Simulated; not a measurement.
The system is LiFeN.

```
CELL_PARAMETERS angstrom
3.10060 0.00000 0.00000
-1.55030 2.68520 0.00000
0.00000 0.00000 4.14534
ATOMIC_POSITIONS crystal
Fe 0.33333 0.66667 0.50000
N 0.00000 0.00000 0.50000
Li 0.00000 0.00000 0.00000
```

The cell comes from a database or a generator and needn't be the stable form of this composition.

Base run:

| Item | Value |
| --- | --- |
| Program | unnamed code |
| Functional | PBE |
| Potentials or basis | built-in PAW |
| Cutoff | 420 eV (not typed: the program's choice for these potentials) |
| k mesh | 10 × 10 × 7 |
| Occupations | fermi-dirac, width 0.05 eV |
| Spin | collinear spin, ferromagnetic start |
| Starting moments | [3.0, 0.0, 0.0] μB |

Its results: band gap on the k mesh none (metal or under the smearing width); pressure -1.1 GPa; net moment 0.11 μB per cell; site moments Fe +0.10; N -0.00; Li -0.00 μB.

**Question.** The run is repeated on the same cell with these changes: hubbard terms from none to Fe d U = 6 eV; hubbard projectors from none to ortho-atomic (the default). What comes out?

**Answer.** Band gap on the k mesh none (metal or under the smearing width); pressure 31.9 GPa; net moment 3.53 μB per cell; site moments Fe +2.91; N +0.06; Li -0.01 μB.

Caveats: the density of states is complete only up to the lowest level of the last band computed; the starting moments weren't kept (some runs); the magnetic or orbital state may not be the lowest (some runs); the pressure on the cell as given is tens of GPa (some runs); a cell with one magnetic atom can't hold antiferromagnetic order, which such compounds often take (some runs).

Time and hardware: of two timed runs behind this (inputs of 3 atoms), the shorter took 15 s of wall time and the longer 16 s, on 2 threads of Arm Neoverse V2. Launch command: `dft run input.yaml --threads 2 --pin off --max-ram 5632MiB --backend cpu --events-out ev --progress --plain --runs-dir out`. The hosts were shared with other jobs. The program was a development build.
